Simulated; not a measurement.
# SiH₂Br (doublet): PBE0, B3LYP, CAM-B3LYP over a scan of the distance Br1–H2 along a hydrogen transfer, cc-pVDZ, part 2 of 3

Gaussian basis; cc-pVDZ, all electrons in the functionals. The steps go on from the part before.

## Step 10: PBE0, 2.230 Å

Input file in.yaml:

```yaml
crystal:
  periodic: [false, false, false]
  atoms:
    - {symbol: Br, position_ang: [-2.491609, 0.369878, 0.000000]}
    - {symbol: H, position_ang: [-0.261609, 0.369878, 0.000000]}
    - {symbol: Si, position_ang: [1.178391, 0.369878, 0.000000]}
    - {symbol: H, position_ang: [1.574826, -1.109635, 0.000000]}
basis:
  gaussian: {orbitals: cc-pVDZ}
magnetization: {spin_polarized: true, initial_magnetization: 1}
hamiltonian: {xc: {name: PBE0}}
output: {forces: true, orbitals: {seedname: orbitals}}
```

The run is started by

```console
$ dft run in.yaml --threads 1 --pin off --events-out ev --progress --plain --max-ram 2393MiB
```

Standard output (excerpt; [...] marks lines left out):

```text
Functional definition: PBE0
  name "PBE0"
  cite "Adamo & Barone, J. Chem. Phys. 110, 6158 (1999) doi:10.1063/1.478522"
  cite "Perdew, Burke & Ernzerhof, Phys. Rev. Lett. 77, 3865 (1996) doi:10.1103/PhysRevLett.77.3865"
  parent pbe
[...]
587 factors; integrals over basis functions are off by at most 1.3e-3 eV
[...]
Total energy: -77940.79348885 eV, -2864.2713305479 hartree
Atom 0 at    -2.491609     0.369878     0.000000 Å, force     0.422949    -0.064782     0.000000 eV/Å
Atom 1 at    -0.261609     0.369878     0.000000 Å, force    -2.600918    -0.206751    -0.000000 eV/Å
Atom 2 at     1.178391     0.369878     0.000000 Å, force     2.520086     0.345447     0.000000 eV/Å
Atom 3 at     1.574826    -1.109635     0.000000 Å, force    -0.342118    -0.073914    -0.000000 eV/Å
Dipole moment:     0.756234    -0.077588     0.000000 e Å
```

Run time: 6 s. Hardware: 1 thread of Arm Neoverse V1, shared host.

From the report: ⟨S²⟩ of the determinant 0.756 (pure doublet: 0.75).

From 1.421 Å: +0.546 eV.

Orbitals, density, ELF and potential are computed afterwards from the orbital file.

Frontier orbitals at PBE0/cc-pVDZ (alpha spin), with the share of their density that lies nearest to each atom:

| orbital | energy (eV) | lies on |
| --- | --- | --- |
| HOMO | -7.39 | Si3 55 %; Br1 21 %; H2 14 % |
| LUMO | -4.05 | Si3 71 %; H2 16 %; H4 13 % |

ELF in a plane through or near 4 of the atoms.

Ten even steps from ' ' (0.00) to '@' (1.00):
```
                                                        
                                                        
                  ..                ....::..            
            ..::++++==..          ..--======::..        
            ==##@@@@%%--..        ::++******==::..      
          --@@@@@@@@@@**::      ..==##%%%%%%##==::      
          ++@@@@@@@@@@##--      ..++%%%%##%%##++--      
          **@@@@@@@@@@%%--::::....++##++--==##**--..    
          --@@@@@@@@@@**==##%%**::++==::++++--**==..    
          ..**%%@@@@##--==@@@@@@====----****--**==..    
            --**%%++..--::@@@@@@**==++------++**==..    
            ::==**::**##..%%@@@@**--##**==++####==..    
          ..++##%%::****::##@@@@++..++##%%%%%%**--..    
          --##%%@@##::::::####**::  ==**####**==::      
          ==%%@@@@@@##**%%**==::    ::==****++--..      
          --%%@@@@@@@@@@@@##--        ..::::..          
          ..##@@@@@@@@@@@@##--                          
            ++##@@@@@@@@@@**--                          
              ::**##%%##**--..                          
                ..::==--::..                            
```
The map spans 10.2 Å across and 6.6 Å up, centred on the molecule. Atoms in the plane (x, y in Å): Br1 (2.5, 0.3), H2 (0.3, -0.3), Si3 (-1.0, -0.7), H4 (-1.8, 0.7).

On the surface of density 0.002 e/bohr³ the electrostatic potential runs from -1.01 V near Br1 to 3.62 V near Si3.

The spin density lies nearest to Br1 60 %; Si3 23 %; H2 14 %.

## Step 11: B3LYP, 1.321 Å

Input file in.yaml:

```yaml
crystal:
  periodic: [false, false, false]
  atoms:
    - {symbol: Br, position_ang: [-2.264359, 0.369878, 0.000000]}
    - {symbol: H, position_ang: [-0.943359, 0.369878, 0.000000]}
    - {symbol: Si, position_ang: [1.405641, 0.369878, 0.000000]}
    - {symbol: H, position_ang: [1.802076, -1.109635, 0.000000]}
basis:
  gaussian: {orbitals: cc-pVDZ}
magnetization: {spin_polarized: true, initial_magnetization: 1}
hamiltonian: {xc: {name: B3LYP}}
```

Same command.

Standard output (excerpt; [...] marks lines left out):

```text
Functional definition: B3LYP
  name "B3LYP"
  cite "Stephens, Devlin, Chabalowski & Frisch, J. Phys. Chem. 98, 11623 (1994) doi:10.1021/j100096a001"
  cite "Becke, Phys. Rev. A 38, 3098 (1988) doi:10.1103/PhysRevA.38.3098"
  cite "Lee, Yang & Parr, Phys. Rev. B 37, 785 (1988) doi:10.1103/PhysRevB.37.785"
  cite "Vosko, Wilk & Nusair, Can. J. Phys. 58, 1200 (1980) doi:10.1139/p80-159"
[...]
588 factors; integrals over basis functions are off by at most 1.3e-3 eV
[...]
mean field -77954.00026529 eV, -2864.7566706303 hartree, gradient 5.8e-6 eV, S^2 0.754164; 5 other end points of the search recorded, 0 dependent functions left out
reference -77954.00047692 eV, -2864.7566784074 hartree; 26, 25 occupied and 29, 30 virtual orbitals, 588 factors
Total energy: -77954.00047692 eV, -2864.7566784074 hartree
```

It took 8 s on 1 thread of Arm Neoverse V1, shared host.

From the report: ⟨S²⟩ of the determinant 0.754 (pure doublet: 0.75).

## Step 12: B3LYP, 1.421 Å

Input file in.yaml:

```yaml
crystal:
  periodic: [false, false, false]
  atoms:
    - {symbol: Br, position_ang: [-2.289259, 0.369878, 0.000000]}
    - {symbol: H, position_ang: [-0.868659, 0.369878, 0.000000]}
    - {symbol: Si, position_ang: [1.380741, 0.369878, 0.000000]}
    - {symbol: H, position_ang: [1.777176, -1.109635, 0.000000]}
basis:
  gaussian: {orbitals: cc-pVDZ}
magnetization: {spin_polarized: true, initial_magnetization: 1}
hamiltonian: {xc: {name: B3LYP}}
```

The command is unchanged.

Standard output (excerpt; [...] marks lines left out):

```text
Functional definition: B3LYP
  name "B3LYP"
  cite "Stephens, Devlin, Chabalowski & Frisch, J. Phys. Chem. 98, 11623 (1994) doi:10.1021/j100096a001"
  cite "Becke, Phys. Rev. A 38, 3098 (1988) doi:10.1103/PhysRevA.38.3098"
  cite "Lee, Yang & Parr, Phys. Rev. B 37, 785 (1988) doi:10.1103/PhysRevB.37.785"
  cite "Vosko, Wilk & Nusair, Can. J. Phys. 58, 1200 (1980) doi:10.1139/p80-159"
[...]
590 factors; integrals over basis functions are off by at most 1.3e-3 eV
[...]
mean field -77954.26320617 eV, -2864.7663335294 hartree, gradient 7.2e-6 eV, S^2 0.754339; 5 other end points of the search recorded, 0 dependent functions left out
reference -77954.26341754 eV, -2864.7663412970 hartree; 26, 25 occupied and 29, 30 virtual orbitals, 590 factors
Total energy: -77954.26341754 eV, -2864.7663412970 hartree
```

It took 7 s on 1 thread of Arm Neoverse V1, shared host.

From the report: ⟨S²⟩ of the determinant 0.754 (pure doublet: 0.75).

## Step 13: B3LYP, 1.536 Å

Input file in.yaml:

```yaml
crystal:
  periodic: [false, false, false]
  atoms:
    - {symbol: Br, position_ang: [-2.318109, 0.369878, 0.000000]}
    - {symbol: H, position_ang: [-0.782109, 0.369878, 0.000000]}
    - {symbol: Si, position_ang: [1.351891, 0.369878, 0.000000]}
    - {symbol: H, position_ang: [1.748326, -1.109635, 0.000000]}
basis:
  gaussian: {orbitals: cc-pVDZ}
magnetization: {spin_polarized: true, initial_magnetization: 1}
hamiltonian: {xc: {name: B3LYP}}
```

Launched as before.

Standard output (excerpt; [...] marks lines left out):

```text
Functional definition: B3LYP
  name "B3LYP"
  cite "Stephens, Devlin, Chabalowski & Frisch, J. Phys. Chem. 98, 11623 (1994) doi:10.1021/j100096a001"
  cite "Becke, Phys. Rev. A 38, 3098 (1988) doi:10.1103/PhysRevA.38.3098"
  cite "Lee, Yang & Parr, Phys. Rev. B 37, 785 (1988) doi:10.1103/PhysRevB.37.785"
  cite "Vosko, Wilk & Nusair, Can. J. Phys. 58, 1200 (1980) doi:10.1139/p80-159"
[...]
588 factors; integrals over basis functions are off by at most 1.6e-3 eV
[...]
mean field -77954.30219664 eV, -2864.7677664028 hartree, gradient 9.2e-6 eV, S^2 0.754960; 5 other end points of the search recorded, 0 dependent functions left out
reference -77954.30240761 eV, -2864.7677741558 hartree; 26, 25 occupied and 29, 30 virtual orbitals, 588 factors
Total energy: -77954.30240761 eV, -2864.7677741558 hartree
```

It took 7 s on 1 thread of Arm Neoverse V1, shared host.

From the report: ⟨S²⟩ of the determinant 0.755 (pure doublet: 0.75).

From 1.421 Å: -0.039 eV.

## Step 14: B3LYP, 1.652 Å

Input file in.yaml:

```yaml
crystal:
  periodic: [false, false, false]
  atoms:
    - {symbol: Br, position_ang: [-2.347109, 0.369878, 0.000000]}
    - {symbol: H, position_ang: [-0.695109, 0.369878, 0.000000]}
    - {symbol: Si, position_ang: [1.322891, 0.369878, 0.000000]}
    - {symbol: H, position_ang: [1.719326, -1.109635, 0.000000]}
basis:
  gaussian: {orbitals: cc-pVDZ}
magnetization: {spin_polarized: true, initial_magnetization: 1}
hamiltonian: {xc: {name: B3LYP}}
```

Launched as before.

Standard output (excerpt; [...] marks lines left out):

```text
Functional definition: B3LYP
  name "B3LYP"
  cite "Stephens, Devlin, Chabalowski & Frisch, J. Phys. Chem. 98, 11623 (1994) doi:10.1021/j100096a001"
  cite "Becke, Phys. Rev. A 38, 3098 (1988) doi:10.1103/PhysRevA.38.3098"
  cite "Lee, Yang & Parr, Phys. Rev. B 37, 785 (1988) doi:10.1103/PhysRevB.37.785"
  cite "Vosko, Wilk & Nusair, Can. J. Phys. 58, 1200 (1980) doi:10.1139/p80-159"
[...]
588 factors; integrals over basis functions are off by at most 1.8e-3 eV
[...]
mean field -77954.22710357 eV, -2864.7650067832 hartree, gradient 7.3e-6 eV, S^2 0.756319; 5 other end points of the search recorded, 0 dependent functions left out
reference -77954.22731402 eV, -2864.7650145171 hartree; 26, 25 occupied and 29, 30 virtual orbitals, 588 factors
Total energy: -77954.22731402 eV, -2864.7650145171 hartree
```

It took 7 s on 1 thread of Arm Neoverse V1, shared host.

From the report: ⟨S²⟩ of the determinant 0.756 (pure doublet: 0.75).

From 1.421 Å: +0.036 eV.

## Step 15: B3LYP, 1.767 Å

Input file in.yaml:

```yaml
crystal:
  periodic: [false, false, false]
  atoms:
    - {symbol: Br, position_ang: [-2.375859, 0.369878, 0.000000]}
    - {symbol: H, position_ang: [-0.608859, 0.369878, 0.000000]}
    - {symbol: Si, position_ang: [1.294141, 0.369878, 0.000000]}
    - {symbol: H, position_ang: [1.690576, -1.109635, 0.000000]}
basis:
  gaussian: {orbitals: cc-pVDZ}
magnetization: {spin_polarized: true, initial_magnetization: 1}
hamiltonian: {xc: {name: B3LYP}}
```

Same command.

Standard output (excerpt; [...] marks lines left out):

```text
Functional definition: B3LYP
  name "B3LYP"
  cite "Stephens, Devlin, Chabalowski & Frisch, J. Phys. Chem. 98, 11623 (1994) doi:10.1021/j100096a001"
  cite "Becke, Phys. Rev. A 38, 3098 (1988) doi:10.1103/PhysRevA.38.3098"
  cite "Lee, Yang & Parr, Phys. Rev. B 37, 785 (1988) doi:10.1103/PhysRevB.37.785"
  cite "Vosko, Wilk & Nusair, Can. J. Phys. 58, 1200 (1980) doi:10.1139/p80-159"
[...]
592 factors; integrals over basis functions are off by at most 1.7e-3 eV
[...]
mean field -77954.14667508 eV, -2864.7620510909 hartree, gradient 8.4e-6 eV, S^2 0.758041; 2 other end points of the search recorded, 0 dependent functions left out
reference -77954.14688484 eV, -2864.7620587994 hartree; 26, 25 occupied and 29, 30 virtual orbitals, 592 factors
Total energy: -77954.14688484 eV, -2864.7620587994 hartree
```

It took 3.2 s on 1 thread of Arm Neoverse V1, shared host.

From the report: ⟨S²⟩ of the determinant 0.758 (pure doublet: 0.75).

From 1.421 Å: +0.117 eV.

## Step 16: B3LYP, 1.883 Å

Input file in.yaml:

```yaml
crystal:
  periodic: [false, false, false]
  atoms:
    - {symbol: Br, position_ang: [-2.404859, 0.369878, 0.000000]}
    - {symbol: H, position_ang: [-0.521859, 0.369878, 0.000000]}
    - {symbol: Si, position_ang: [1.265141, 0.369878, 0.000000]}
    - {symbol: H, position_ang: [1.661576, -1.109635, 0.000000]}
basis:
  gaussian: {orbitals: cc-pVDZ}
magnetization: {spin_polarized: true, initial_magnetization: 1}
hamiltonian: {xc: {name: B3LYP}}
```

Same command.

Standard output (excerpt; [...] marks lines left out):

```text
Functional definition: B3LYP
  name "B3LYP"
  cite "Stephens, Devlin, Chabalowski & Frisch, J. Phys. Chem. 98, 11623 (1994) doi:10.1021/j100096a001"
  cite "Becke, Phys. Rev. A 38, 3098 (1988) doi:10.1103/PhysRevA.38.3098"
  cite "Lee, Yang & Parr, Phys. Rev. B 37, 785 (1988) doi:10.1103/PhysRevB.37.785"
  cite "Vosko, Wilk & Nusair, Can. J. Phys. 58, 1200 (1980) doi:10.1139/p80-159"
[...]
592 factors; integrals over basis functions are off by at most 1.7e-3 eV
[...]
mean field -77954.10590851 eV, -2864.7605529471 hartree, gradient 1.9e-5 eV, S^2 0.758713; 5 other end points of the search recorded, 0 dependent functions left out
reference -77954.10611743 eV, -2864.7605606246 hartree; 26, 25 occupied and 29, 30 virtual orbitals, 592 factors
Total energy: -77954.10611743 eV, -2864.7605606246 hartree
```

Run time: 4 s. Hardware: 1 thread of Arm Neoverse V1, shared host.

From the report: ⟨S²⟩ of the determinant 0.759 (pure doublet: 0.75).

From 1.421 Å: +0.157 eV.

## Step 17: B3LYP, 1.999 Å

Input file in.yaml:

```yaml
crystal:
  periodic: [false, false, false]
  atoms:
    - {symbol: Br, position_ang: [-2.433859, 0.369878, 0.000000]}
    - {symbol: H, position_ang: [-0.434859, 0.369878, 0.000000]}
    - {symbol: Si, position_ang: [1.236141, 0.369878, 0.000000]}
    - {symbol: H, position_ang: [1.632576, -1.109635, 0.000000]}
basis:
  gaussian: {orbitals: cc-pVDZ}
magnetization: {spin_polarized: true, initial_magnetization: 1}
hamiltonian: {xc: {name: B3LYP}}
```

Same command.

Standard output (excerpt; [...] marks lines left out):

```text
Functional definition: B3LYP
  name "B3LYP"
  cite "Stephens, Devlin, Chabalowski & Frisch, J. Phys. Chem. 98, 11623 (1994) doi:10.1021/j100096a001"
  cite "Becke, Phys. Rev. A 38, 3098 (1988) doi:10.1103/PhysRevA.38.3098"
  cite "Lee, Yang & Parr, Phys. Rev. B 37, 785 (1988) doi:10.1103/PhysRevB.37.785"
  cite "Vosko, Wilk & Nusair, Can. J. Phys. 58, 1200 (1980) doi:10.1139/p80-159"
[...]
589 factors; integrals over basis functions are off by at most 1.4e-3 eV
[...]
mean field -77954.09325733 eV, -2864.7600880248 hartree, gradient 4.6e-6 eV, S^2 0.757620; 4 other end points of the search recorded, 0 dependent functions left out
reference -77954.09346552 eV, -2864.7600956756 hartree; 26, 25 occupied and 29, 30 virtual orbitals, 589 factors
Total energy: -77954.09346552 eV, -2864.7600956756 hartree
```

Wall time 4.5 s (1 thread of Arm Neoverse V1, shared host).

From the report: ⟨S²⟩ of the determinant 0.758 (pure doublet: 0.75).

From 1.421 Å: +0.170 eV.

## Step 18: B3LYP, 2.114 Å

Input file in.yaml:

```yaml
crystal:
  periodic: [false, false, false]
  atoms:
    - {symbol: Br, position_ang: [-2.462609, 0.369878, 0.000000]}
    - {symbol: H, position_ang: [-0.348609, 0.369878, 0.000000]}
    - {symbol: Si, position_ang: [1.207391, 0.369878, 0.000000]}
    - {symbol: H, position_ang: [1.603826, -1.109635, 0.000000]}
basis:
  gaussian: {orbitals: cc-pVDZ}
magnetization: {spin_polarized: true, initial_magnetization: 1}
hamiltonian: {xc: {name: B3LYP}}
```

The command is unchanged.

Standard output (excerpt; [...] marks lines left out):

```text
Functional definition: B3LYP
  name "B3LYP"
  cite "Stephens, Devlin, Chabalowski & Frisch, J. Phys. Chem. 98, 11623 (1994) doi:10.1021/j100096a001"
  cite "Becke, Phys. Rev. A 38, 3098 (1988) doi:10.1103/PhysRevA.38.3098"
  cite "Lee, Yang & Parr, Phys. Rev. B 37, 785 (1988) doi:10.1103/PhysRevB.37.785"
  cite "Vosko, Wilk & Nusair, Can. J. Phys. 58, 1200 (1980) doi:10.1139/p80-159"
[...]
586 factors; integrals over basis functions are off by at most 1.5e-3 eV
[...]
mean field -77954.04800067 eV, -2864.7584248732 hartree, gradient 2.4e-5 eV, S^2 0.755823; 5 other end points of the search recorded, 0 dependent functions left out
reference -77954.04820842 eV, -2864.7584325078 hartree; 26, 25 occupied and 29, 30 virtual orbitals, 586 factors
Total energy: -77954.04820842 eV, -2864.7584325078 hartree
```

It took 4.9 s on 1 thread of Arm Neoverse V1, shared host.

From the report: ⟨S²⟩ of the determinant 0.756 (pure doublet: 0.75).

From 1.421 Å: +0.215 eV.

## Step 19: B3LYP, 2.230 Å

Input file in.yaml:

```yaml
crystal:
  periodic: [false, false, false]
  atoms:
    - {symbol: Br, position_ang: [-2.491609, 0.369878, 0.000000]}
    - {symbol: H, position_ang: [-0.261609, 0.369878, 0.000000]}
    - {symbol: Si, position_ang: [1.178391, 0.369878, 0.000000]}
    - {symbol: H, position_ang: [1.574826, -1.109635, 0.000000]}
basis:
  gaussian: {orbitals: cc-pVDZ}
magnetization: {spin_polarized: true, initial_magnetization: 1}
hamiltonian: {xc: {name: B3LYP}}
```

Launched as before.

Standard output (excerpt; [...] marks lines left out):

```text
Functional definition: B3LYP
  name "B3LYP"
  cite "Stephens, Devlin, Chabalowski & Frisch, J. Phys. Chem. 98, 11623 (1994) doi:10.1021/j100096a001"
  cite "Becke, Phys. Rev. A 38, 3098 (1988) doi:10.1103/PhysRevA.38.3098"
  cite "Lee, Yang & Parr, Phys. Rev. B 37, 785 (1988) doi:10.1103/PhysRevB.37.785"
  cite "Vosko, Wilk & Nusair, Can. J. Phys. 58, 1200 (1980) doi:10.1139/p80-159"
[...]
587 factors; integrals over basis functions are off by at most 1.3e-3 eV
[...]
mean field -77953.87310347 eV, -2864.7519975196 hartree, gradient 4.6e-6 eV, S^2 0.754269; 5 other end points of the search recorded, 0 dependent functions left out
reference -77953.87331095 eV, -2864.7520051443 hartree; 26, 25 occupied and 29, 30 virtual orbitals, 587 factors
Total energy: -77953.87331095 eV, -2864.7520051443 hartree
```

It took 5.5 s on 1 thread of Arm Neoverse V1, shared host.

From the report: ⟨S²⟩ of the determinant 0.754 (pure doublet: 0.75).

From 1.421 Å: +0.390 eV.

## Step 20: CAM-B3LYP, 1.321 Å

Input file in.yaml:

```yaml
crystal:
  periodic: [false, false, false]
  atoms:
    - {symbol: Br, position_ang: [-2.264359, 0.369878, 0.000000]}
    - {symbol: H, position_ang: [-0.943359, 0.369878, 0.000000]}
    - {symbol: Si, position_ang: [1.405641, 0.369878, 0.000000]}
    - {symbol: H, position_ang: [1.802076, -1.109635, 0.000000]}
basis:
  gaussian: {orbitals: cc-pVDZ}
magnetization: {spin_polarized: true, initial_magnetization: 1}
hamiltonian: {xc: {name: CAM-B3LYP}}
```

Launched as before.

Standard output (excerpt; [...] marks lines left out):

```text
Functional definition: CAM-B3LYP
  name "CAM-B3LYP"
  cite "Yanai, Tew & Handy, Chem. Phys. Lett. 393, 51 (2004) doi:10.1016/j.cplett.2004.06.011"
  cite "Iikura, Tsuneda, Yanai & Hirao, J. Chem. Phys. 115, 3540 (2001) doi:10.1063/1.1383587"
  cite "Becke, Phys. Rev. A 38, 3098 (1988) doi:10.1103/PhysRevA.38.3098"
  cite "Lee, Yang & Parr, Phys. Rev. B 37, 785 (1988) doi:10.1103/PhysRevB.37.785"
[...]
588 factors; integrals over basis functions are off by at most 1.3e-3 eV
165 factors; integrals over basis functions are off by at most 1.4e-5 eV
[...]
mean field -77956.04114325 eV, -2864.8316715119 hartree, gradient 4.3e-6 eV, S^2 0.755316; 2 other end points of the search recorded, 0 dependent functions left out
reference -77956.04124615 eV, -2864.8316752933 hartree; 26, 25 occupied and 29, 30 virtual orbitals, 588 factors
Total energy: -77956.04124615 eV, -2864.8316752933 hartree
```

It took 5.5 s on 1 thread of Arm Neoverse V1, shared host.

From the report: ⟨S²⟩ of the determinant 0.755 (pure doublet: 0.75).

## Step 21: CAM-B3LYP, 1.421 Å

Input file in.yaml:

```yaml
crystal:
  periodic: [false, false, false]
  atoms:
    - {symbol: Br, position_ang: [-2.289259, 0.369878, 0.000000]}
    - {symbol: H, position_ang: [-0.868659, 0.369878, 0.000000]}
    - {symbol: Si, position_ang: [1.380741, 0.369878, 0.000000]}
    - {symbol: H, position_ang: [1.777176, -1.109635, 0.000000]}
basis:
  gaussian: {orbitals: cc-pVDZ}
magnetization: {spin_polarized: true, initial_magnetization: 1}
hamiltonian: {xc: {name: CAM-B3LYP}}
```

The command is unchanged.

Standard output (excerpt; [...] marks lines left out):

```text
Functional definition: CAM-B3LYP
  name "CAM-B3LYP"
  cite "Yanai, Tew & Handy, Chem. Phys. Lett. 393, 51 (2004) doi:10.1016/j.cplett.2004.06.011"
  cite "Iikura, Tsuneda, Yanai & Hirao, J. Chem. Phys. 115, 3540 (2001) doi:10.1063/1.1383587"
  cite "Becke, Phys. Rev. A 38, 3098 (1988) doi:10.1103/PhysRevA.38.3098"
  cite "Lee, Yang & Parr, Phys. Rev. B 37, 785 (1988) doi:10.1103/PhysRevB.37.785"
[...]
590 factors; integrals over basis functions are off by at most 1.3e-3 eV
165 factors; integrals over basis functions are off by at most 1.5e-5 eV
[...]
mean field -77956.27802030 eV, -2864.8403765829 hartree, gradient 5.6e-6 eV, S^2 0.755947; 2 other end points of the search recorded, 0 dependent functions left out
reference -77956.27812308 eV, -2864.8403803599 hartree; 26, 25 occupied and 29, 30 virtual orbitals, 590 factors
Total energy: -77956.27812308 eV, -2864.8403803599 hartree
```

Run time: 4.8 s. Hardware: 1 thread of Arm Neoverse V1, shared host.

From the report: ⟨S²⟩ of the determinant 0.756 (pure doublet: 0.75).

## Step 22: CAM-B3LYP, 1.536 Å

Input file in.yaml:

```yaml
crystal:
  periodic: [false, false, false]
  atoms:
    - {symbol: Br, position_ang: [-2.318109, 0.369878, 0.000000]}
    - {symbol: H, position_ang: [-0.782109, 0.369878, 0.000000]}
    - {symbol: Si, position_ang: [1.351891, 0.369878, 0.000000]}
    - {symbol: H, position_ang: [1.748326, -1.109635, 0.000000]}
basis:
  gaussian: {orbitals: cc-pVDZ}
magnetization: {spin_polarized: true, initial_magnetization: 1}
hamiltonian: {xc: {name: CAM-B3LYP}}
```

The command is unchanged.

Standard output (excerpt; [...] marks lines left out):

```text
Functional definition: CAM-B3LYP
  name "CAM-B3LYP"
  cite "Yanai, Tew & Handy, Chem. Phys. Lett. 393, 51 (2004) doi:10.1016/j.cplett.2004.06.011"
  cite "Iikura, Tsuneda, Yanai & Hirao, J. Chem. Phys. 115, 3540 (2001) doi:10.1063/1.1383587"
  cite "Becke, Phys. Rev. A 38, 3098 (1988) doi:10.1103/PhysRevA.38.3098"
  cite "Lee, Yang & Parr, Phys. Rev. B 37, 785 (1988) doi:10.1103/PhysRevB.37.785"
[...]
588 factors; integrals over basis functions are off by at most 1.6e-3 eV
165 factors; integrals over basis functions are off by at most 1.3e-5 eV
[...]
mean field -77956.28086972 eV, -2864.8404812972 hartree, gradient 4.8e-6 eV, S^2 0.757779; 2 other end points of the search recorded, 0 dependent functions left out
reference -77956.28097231 eV, -2864.8404850675 hartree; 26, 25 occupied and 29, 30 virtual orbitals, 588 factors
Total energy: -77956.28097231 eV, -2864.8404850675 hartree
```

Run time: 4.8 s. Hardware: 1 thread of Arm Neoverse V1, shared host.

From the report: ⟨S²⟩ of the determinant 0.758 (pure doublet: 0.75).

From 1.421 Å: -0.003 eV.

(Continued in part 3 of 3.)
